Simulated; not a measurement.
**BGeNH (doublet): one geometry, many settings**

Aim: run BGeNH (doublet) at one geometry under a spread of methods and options, and see what each costs and gives.

Program: an electronic-structure code, Gaussian basis. Level of theory: the settings change from run to run. These are calculated values, not measurements.

27 further runs of the same task are left out: 14 that didn't finish, 13 set aside as unsound or not needed. Runs told in other sessions of the task aren't counted.

## (1) The system

The geometry is a PBE0/def2-TZVP stationary point (not a proven minimum) of the parent state, kept for this charge and spin. No spin-orbit coupling is included. The filled d shell of Ge may be among the frozen orbitals whatever the setting's name suggests.

4 atoms, charge 0, spin multiplicity 2.

Atoms are counted from 1 here; the program's logs count them from 0.

Bond lengths: Ge1–B2 1.973 Å, B2–N3 1.239 Å, N3–H4 0.992 Å. Angles: Ge1–B2–N3 180.0°, B2–N3–H4 180.0°.

Coordinates:

```
atom   x (Å)   y (Å)    z (Å)
 Ge1  0.0000  0.0000  -2.3474
  B2  0.0000  0.0000  -0.3744
  N3  0.0000  0.0000   0.8650
  H4  0.0000  0.0000   1.8568
```

## (2) CISDT/STO-3G

in.yaml

```yaml
crystal:
  periodic: [false, false, false]
  atoms:
    - {symbol: Ge, position_ang: [0.000000, 0.000000, -2.347399]}
    - {symbol: B, position_ang: [0.000000, 0.000000, -0.374442]}
    - {symbol: N, position_ang: [0.000000, 0.000000, 0.865005]}
    - {symbol: H, position_ang: [0.000000, 0.000000, 1.856836]}
basis:
  gaussian: {orbitals: STO-3G}
magnetization: {spin_polarized: false, initial_magnetization: 1}
correlation: {active_space: {ras: {orbitals: [6, 1, 6], electrons: 13, max_holes: 3, max_particles: 3}, fixed_orbitals: true}}
```

On the command line:

```console
$ dft run in.yaml --threads 1 --pin off --events-out ev --progress --plain --max-ram 2393MiB
```

Standard output:

```text
Functional definition: HF
  name "HF"
  cite "Fock, Z. Phys. 61, 126 (1930) doi:10.1007/BF01340294"
  parent pbe
  exchange = exact_x
  correlation = 0
316 factors; integrals over basis functions are off by at most 7.2e-5 eV
mean field evaluation 1: about -57968.0444 eV, gradient 2.4e1 eV
mean field evaluation 2: about -57968.0579 eV, gradient 2.4e1 eV
mean field evaluation 4: about -57970.1989 eV, gradient 2.3e0 eV
mean field evaluation 8: about -57970.2240 eV, gradient 4.9e-2 eV
mean field evaluation 16: about -57970.2241 eV, gradient 5.3e-3 eV
mean field -57970.22405453 eV, -2130.3664403747 hartree, gradient 2.3e-6 eV, S^2 0.750000; 3 other end points of the search recorded, 0 dependent functions left out
reference -57970.22405453 eV, -2130.3664403747 hartree; 23, 22 occupied and 6, 7 virtual orbitals, 316 factors
state -57972.97804750 eV, -2130.4676477499 hartree
Total energy: -57972.97804750 eV, -2130.4676477499 hartree
```

Wall time 1.8 s (1 thread of Arm Neoverse V1, shared host).

From the report: 10,456 determinants.

## (3) CISD/STO-3G

in.yaml, as its differences from that of step 2:

```diff
@@ -10,2 +10,2 @@
 magnetization: {spin_polarized: false, initial_magnetization: 1}
-correlation: {active_space: {ras: {orbitals: [6, 1, 6], electrons: 13, max_holes: 3, max_particles: 3}, fixed_orbitals: true}}
+correlation: {active_space: {ras: {orbitals: [11, 1, 6], electrons: 23, max_holes: 2, max_particles: 2}, fixed_orbitals: true}}
```

Launched as before.

Standard output:

```text
Functional definition: HF
  name "HF"
  cite "Fock, Z. Phys. 61, 126 (1930) doi:10.1007/BF01340294"
  parent pbe
  exchange = exact_x
  correlation = 0
316 factors; integrals over basis functions are off by at most 7.2e-5 eV
mean field evaluation 1: about -57968.0444 eV, gradient 2.4e1 eV
mean field evaluation 2: about -57968.0579 eV, gradient 2.4e1 eV
mean field evaluation 4: about -57970.1989 eV, gradient 2.3e0 eV
mean field evaluation 8: about -57970.2240 eV, gradient 4.9e-2 eV
mean field evaluation 16: about -57970.2241 eV, gradient 5.3e-3 eV
mean field -57970.22405453 eV, -2130.3664403747 hartree, gradient 2.3e-6 eV, S^2 0.750000; 3 other end points of the search recorded, 0 dependent functions left out
reference -57970.22405453 eV, -2130.3664403747 hartree; 23, 22 occupied and 6, 7 virtual orbitals, 316 factors
state -57974.24411407 eV, -2130.5141748381 hartree
Total energy: -57974.24411407 eV, -2130.5141748381 hartree
```

It took 1.1 s on 1 thread of Arm Neoverse V1, shared host.

From the report: 3,088 determinants.

## (4) HF (UHF)/def2-SVP

in.yaml

```yaml
crystal:
  periodic: [false, false, false]
  atoms:
    - {symbol: Ge, position_ang: [0.000000, 0.000000, -2.347399]}
    - {symbol: B, position_ang: [0.000000, 0.000000, -0.374442]}
    - {symbol: N, position_ang: [0.000000, 0.000000, 0.865005]}
    - {symbol: H, position_ang: [0.000000, 0.000000, 1.856836]}
basis:
  gaussian: {orbitals: def2-SVP}
magnetization: {spin_polarized: true, initial_magnetization: 1}
hamiltonian: {xc: hf}
output: {orbitals: {seedname: orbitals}}
```

The command is unchanged.

Standard output:

```text
Functional definition: HF
  name "HF"
  cite "Fock, Z. Phys. 61, 126 (1930) doi:10.1007/BF01340294"
  parent pbe
  exchange = exact_x
  correlation = 0
654 factors; integrals over basis functions are off by at most 1.3e-3 eV
mean field evaluation 1: about -58628.5785 eV, gradient 2.8e1 eV
mean field evaluation 2: about -58628.6345 eV, gradient 2.7e1 eV
mean field evaluation 4: about -58632.8480 eV, gradient 3.0e0 eV
mean field evaluation 8: about -58632.9549 eV, gradient 1.0e-1 eV
mean field evaluation 16: about -58632.9552 eV, gradient 1.0e-5 eV
mean field evaluation 32: about -58632.9518 eV, gradient 8.1e-2 eV
mean field evaluation 64: about -58631.5088 eV, gradient 6.1e0 eV
mean field evaluation 96: about -58621.7683 eV, gradient 1.8e1 eV
mean field evaluation 128: about -58630.1177 eV, gradient 5.3e0 eV
mean field evaluation 160: about -58632.9552 eV, gradient 4.2e-5 eV
mean field -58632.95524279 eV, -2154.7213623280 hartree, gradient 8.9e-6 eV, S^2 0.767471; 1 other end points of the search recorded, 0 dependent functions left out
reference -58632.95524279 eV, -2154.7213623280 hartree; 23, 22 occupied and 42, 43 virtual orbitals, 654 factors
Total energy: -58632.95524279 eV, -2154.7213623280 hartree
```

Wall time 4.2 s (1 thread of Arm Neoverse V1, shared host).

From the report: ⟨S²⟩ of the determinant 0.767 (pure doublet: 0.75).

## (5) CCSD(T) on ROHF/cc-pVDZ

in.yaml, as its differences from that of step 4:

```diff
@@ -8,5 +8,5 @@
 basis:
-  gaussian: {orbitals: def2-SVP}
-magnetization: {spin_polarized: true, initial_magnetization: 1}
-hamiltonian: {xc: hf}
-output: {orbitals: {seedname: orbitals}}
+  gaussian: {orbitals: cc-pVDZ}
+magnetization: {spin_polarized: false, initial_magnetization: 1}
+correlation: {method: ccsd_t, electrons: outside_noble_gas}
+scf: {lower_state_search: off}
```

The command is unchanged.

Standard output:

```text
Functional definition: HF
  name "HF"
  cite "Fock, Z. Phys. 61, 126 (1930) doi:10.1007/BF01340294"
  parent pbe
  exchange = exact_x
  correlation = 0
these checks for a lower state are left out or cut short: stability, starts, cluster_reference, orbital_swaps, neighbouring_geometries, increment
642 factors; integrals over basis functions are off by at most 1.2e-3 eV
mean field evaluation 1: about -58636.7216 eV, gradient 3.8e1 eV
mean field evaluation 2: about -58636.7762 eV, gradient 3.8e1 eV
mean field evaluation 4: about -58640.8497 eV, gradient 4.8e0 eV
mean field evaluation 8: about -58640.9737 eV, gradient 2.8e-1 eV
mean field -58640.97449513 eV, -2155.0160644158 hartree, gradient 5.1e-6 eV, S^2 0.750000; 0 other end points of the search recorded, 0 dependent functions left out
16 core orbitals not correlated: weight in the atoms' cores, before any rotation towards them, 1.000 or more for the frozen orbitals, at most 0.000 for the correlated occupied ones
reference -58640.97449513 eV, -2155.0160644158 hartree; 7, 6 occupied and 37, 38 virtual orbitals, 642 factors
second order -8.09024892 eV of doubles, -0.05309711 eV of singles
cycle   1  -8.39944069 eV  change   -2.6e-1 eV  update   1.0e-1
cycle   2  -8.71014579 eV  change   -3.1e-1 eV  update   3.6e-2
cycle   3  -8.82291364 eV  change   -1.1e-1 eV  update   2.3e-2
cycle   4  -8.82581401 eV  change   -2.9e-3 eV  update   6.8e-3
cycle   5  -8.82574483 eV  change    6.9e-5 eV  update   3.5e-3
cycle   6  -8.82660532 eV  change   -8.6e-4 eV  update   1.4e-3
cycle   7  -8.82599157 eV  change    6.1e-4 eV  update   6.7e-4
cycle   8  -8.82598258 eV  change    9.0e-6 eV  update   2.4e-4
cycle   9  -8.82604347 eV  change   -6.1e-5 eV  update   9.6e-5
cycle  10  -8.82601499 eV  change    2.8e-5 eV  update   4.7e-5
cycle  11  -8.82602538 eV  change   -1.0e-5 eV  update   2.3e-5
cycle  12  -8.82603635 eV  change   -1.1e-5 eV  update   8.7e-6
cycle  13  -8.82604096 eV  change   -4.6e-6 eV  update   4.1e-6
perturbative correction -0.35648036 eV, -0.0131004117 hartree
Total energy: -58650.15701645 eV, -2155.3535158503 hartree
Checks for a lower state left out: stability, starts, cluster_reference, orbital_swaps, neighbouring_geometries, increment
```

Run time: 2.1 s. Hardware: 1 thread of Arm Neoverse V1, shared host.

From the report: correlation -9.1825 eV; T1 0.024; largest double amplitude 0.07.

## (6) NEVPT2(1,2)/STO-3G

in.yaml, as its differences from that of step 5:

```diff
@@ -8,5 +8,5 @@
 basis:
-  gaussian: {orbitals: cc-pVDZ}
+  gaussian: {orbitals: STO-3G}
 magnetization: {spin_polarized: false, initial_magnetization: 1}
-correlation: {method: ccsd_t, electrons: outside_noble_gas}
-scf: {lower_state_search: off}
+correlation: {method: sc_nevpt2, electrons: outside_noble_gas, active_space: {window: {electrons: 1, orbitals: 2}, states: [{multiplicity: 2, weights: [1, 1]}], root: 1}}
+output: {forces: true}
```

Same command.

Standard output:

```text
Functional definition: HF
  name "HF"
  cite "Fock, Z. Phys. 61, 126 (1930) doi:10.1007/BF01340294"
  parent pbe
  exchange = exact_x
  correlation = 0
401 factors; integrals over basis functions are off by at most 3.7e-8 eV
mean field evaluation 1: about -57968.0411 eV, gradient 2.4e1 eV
mean field evaluation 2: about -57968.0597 eV, gradient 2.4e1 eV
mean field evaluation 4: about -57970.1993 eV, gradient 2.3e0 eV
mean field evaluation 8: about -57970.2242 eV, gradient 5.0e-2 eV
mean field evaluation 16: about -57970.2243 eV, gradient 5.4e-3 eV
mean field -57970.22425912 eV, -2130.3664478934 hartree, gradient 8.4e-7 eV, S^2 0.750000; 2 other end points of the search recorded, 0 dependent functions left out
reference -57970.22425912 eV, -2130.3664478934 hartree; 23, 22 occupied and 6, 7 virtual orbitals, 401 factors
state -57970.21740148 eV, -2130.3661958797 hartree
state -57970.21740148 eV, -2130.3661958797 hartree
state -57970.21740148 eV, -2130.3661958797 hartree; corrected -57973.85789654 eV, -2130.4999816057 hartree
state -57970.21740148 eV, -2130.3661958797 hartree; corrected -57973.85789654 eV, -2130.4999816057 hartree
the calculation of the forces begins
Total energy: -57973.85789654 eV, -2130.4999816057 hartree
Atom 0 at     0.000000     0.000000    -2.347399 Å, force    -0.000000     0.000000     0.567458 eV/Å
Atom 1 at     0.000000     0.000000    -0.374442 Å, force     0.000000     0.000000    -0.362867 eV/Å
Atom 2 at     0.000000     0.000000     0.865005 Å, force     0.000000    -0.000000    -2.684924 eV/Å
Atom 3 at     0.000000     0.000000     1.856836 Å, force    -0.000000     0.000000     2.480333 eV/Å
Dipole moment:     0.000000    -0.000000     0.240990 e Å
```

Run time: 1 s. Hardware: 1 thread of Arm Neoverse V1, shared host.

From the report: 1 determinant; active occupations (of the averaged states) 0.50, 0.50.

## (7) HF (UHF)/cc-pVDZ

in.yaml

```yaml
crystal:
  periodic: [false, false, false]
  atoms:
    - {symbol: Ge, position_ang: [0.000000, 0.000000, -2.347399]}
    - {symbol: B, position_ang: [0.000000, 0.000000, -0.374442]}
    - {symbol: N, position_ang: [0.000000, 0.000000, 0.865005]}
    - {symbol: H, position_ang: [0.000000, 0.000000, 1.856836]}
basis:
  gaussian: {orbitals: cc-pVDZ}
magnetization: {spin_polarized: true, initial_magnetization: 1}
hamiltonian: {xc: hf}
output: {forces: true, orbitals: {seedname: orbitals}}
```

The command is unchanged.

Standard output:

```text
Functional definition: HF
  name "HF"
  cite "Fock, Z. Phys. 61, 126 (1930) doi:10.1007/BF01340294"
  parent pbe
  exchange = exact_x
  correlation = 0
642 factors; integrals over basis functions are off by at most 1.2e-3 eV
mean field evaluation 1: about -58636.7441 eV, gradient 2.7e1 eV
mean field evaluation 2: about -58636.7992 eV, gradient 2.7e1 eV
mean field evaluation 4: about -58640.9653 eV, gradient 3.0e0 eV
mean field evaluation 8: about -58641.0728 eV, gradient 3.1e-3 eV
mean field evaluation 16: about -58641.0728 eV, gradient 6.6e-6 eV
mean field evaluation 32: about -58641.0545 eV, gradient 2.6e-1 eV
mean field evaluation 64: about -58640.4114 eV, gradient 3.4e0 eV
mean field evaluation 96: about -58637.5810 eV, gradient 1.1e1 eV
mean field evaluation 128: about -58637.0640 eV, gradient 7.5e0 eV
mean field evaluation 160: about -58624.4276 eV, gradient 3.3e1 eV
mean field -58641.07284198 eV, -2155.0196785962 hartree, gradient 2.8e-6 eV, S^2 0.767889; 1 other end points of the search recorded, 0 dependent functions left out
the calculation of the forces begins
reference -58641.07284198 eV, -2155.0196785962 hartree; 23, 22 occupied and 37, 38 virtual orbitals, 642 factors
Total energy: -58641.07284198 eV, -2155.0196785962 hartree
Atom 0 at     0.000000     0.000000    -2.347399 Å, force    -0.000000    -0.000000    -1.997372 eV/Å
Atom 1 at     0.000000     0.000000    -0.374442 Å, force     0.000000     0.000000     2.520555 eV/Å
Atom 2 at     0.000000     0.000000     0.865005 Å, force     0.000000     0.000000    -0.208831 eV/Å
Atom 3 at     0.000000     0.000000     1.856836 Å, force    -0.000000    -0.000000    -0.314352 eV/Å
Dipole moment:    -0.000000     0.000000     0.097172 e Å
```

Wall time 4 s (1 thread of Arm Neoverse V1, shared host).

From the report: ⟨S²⟩ of the determinant 0.768 (pure doublet: 0.75).

[end of part 1 of 2]
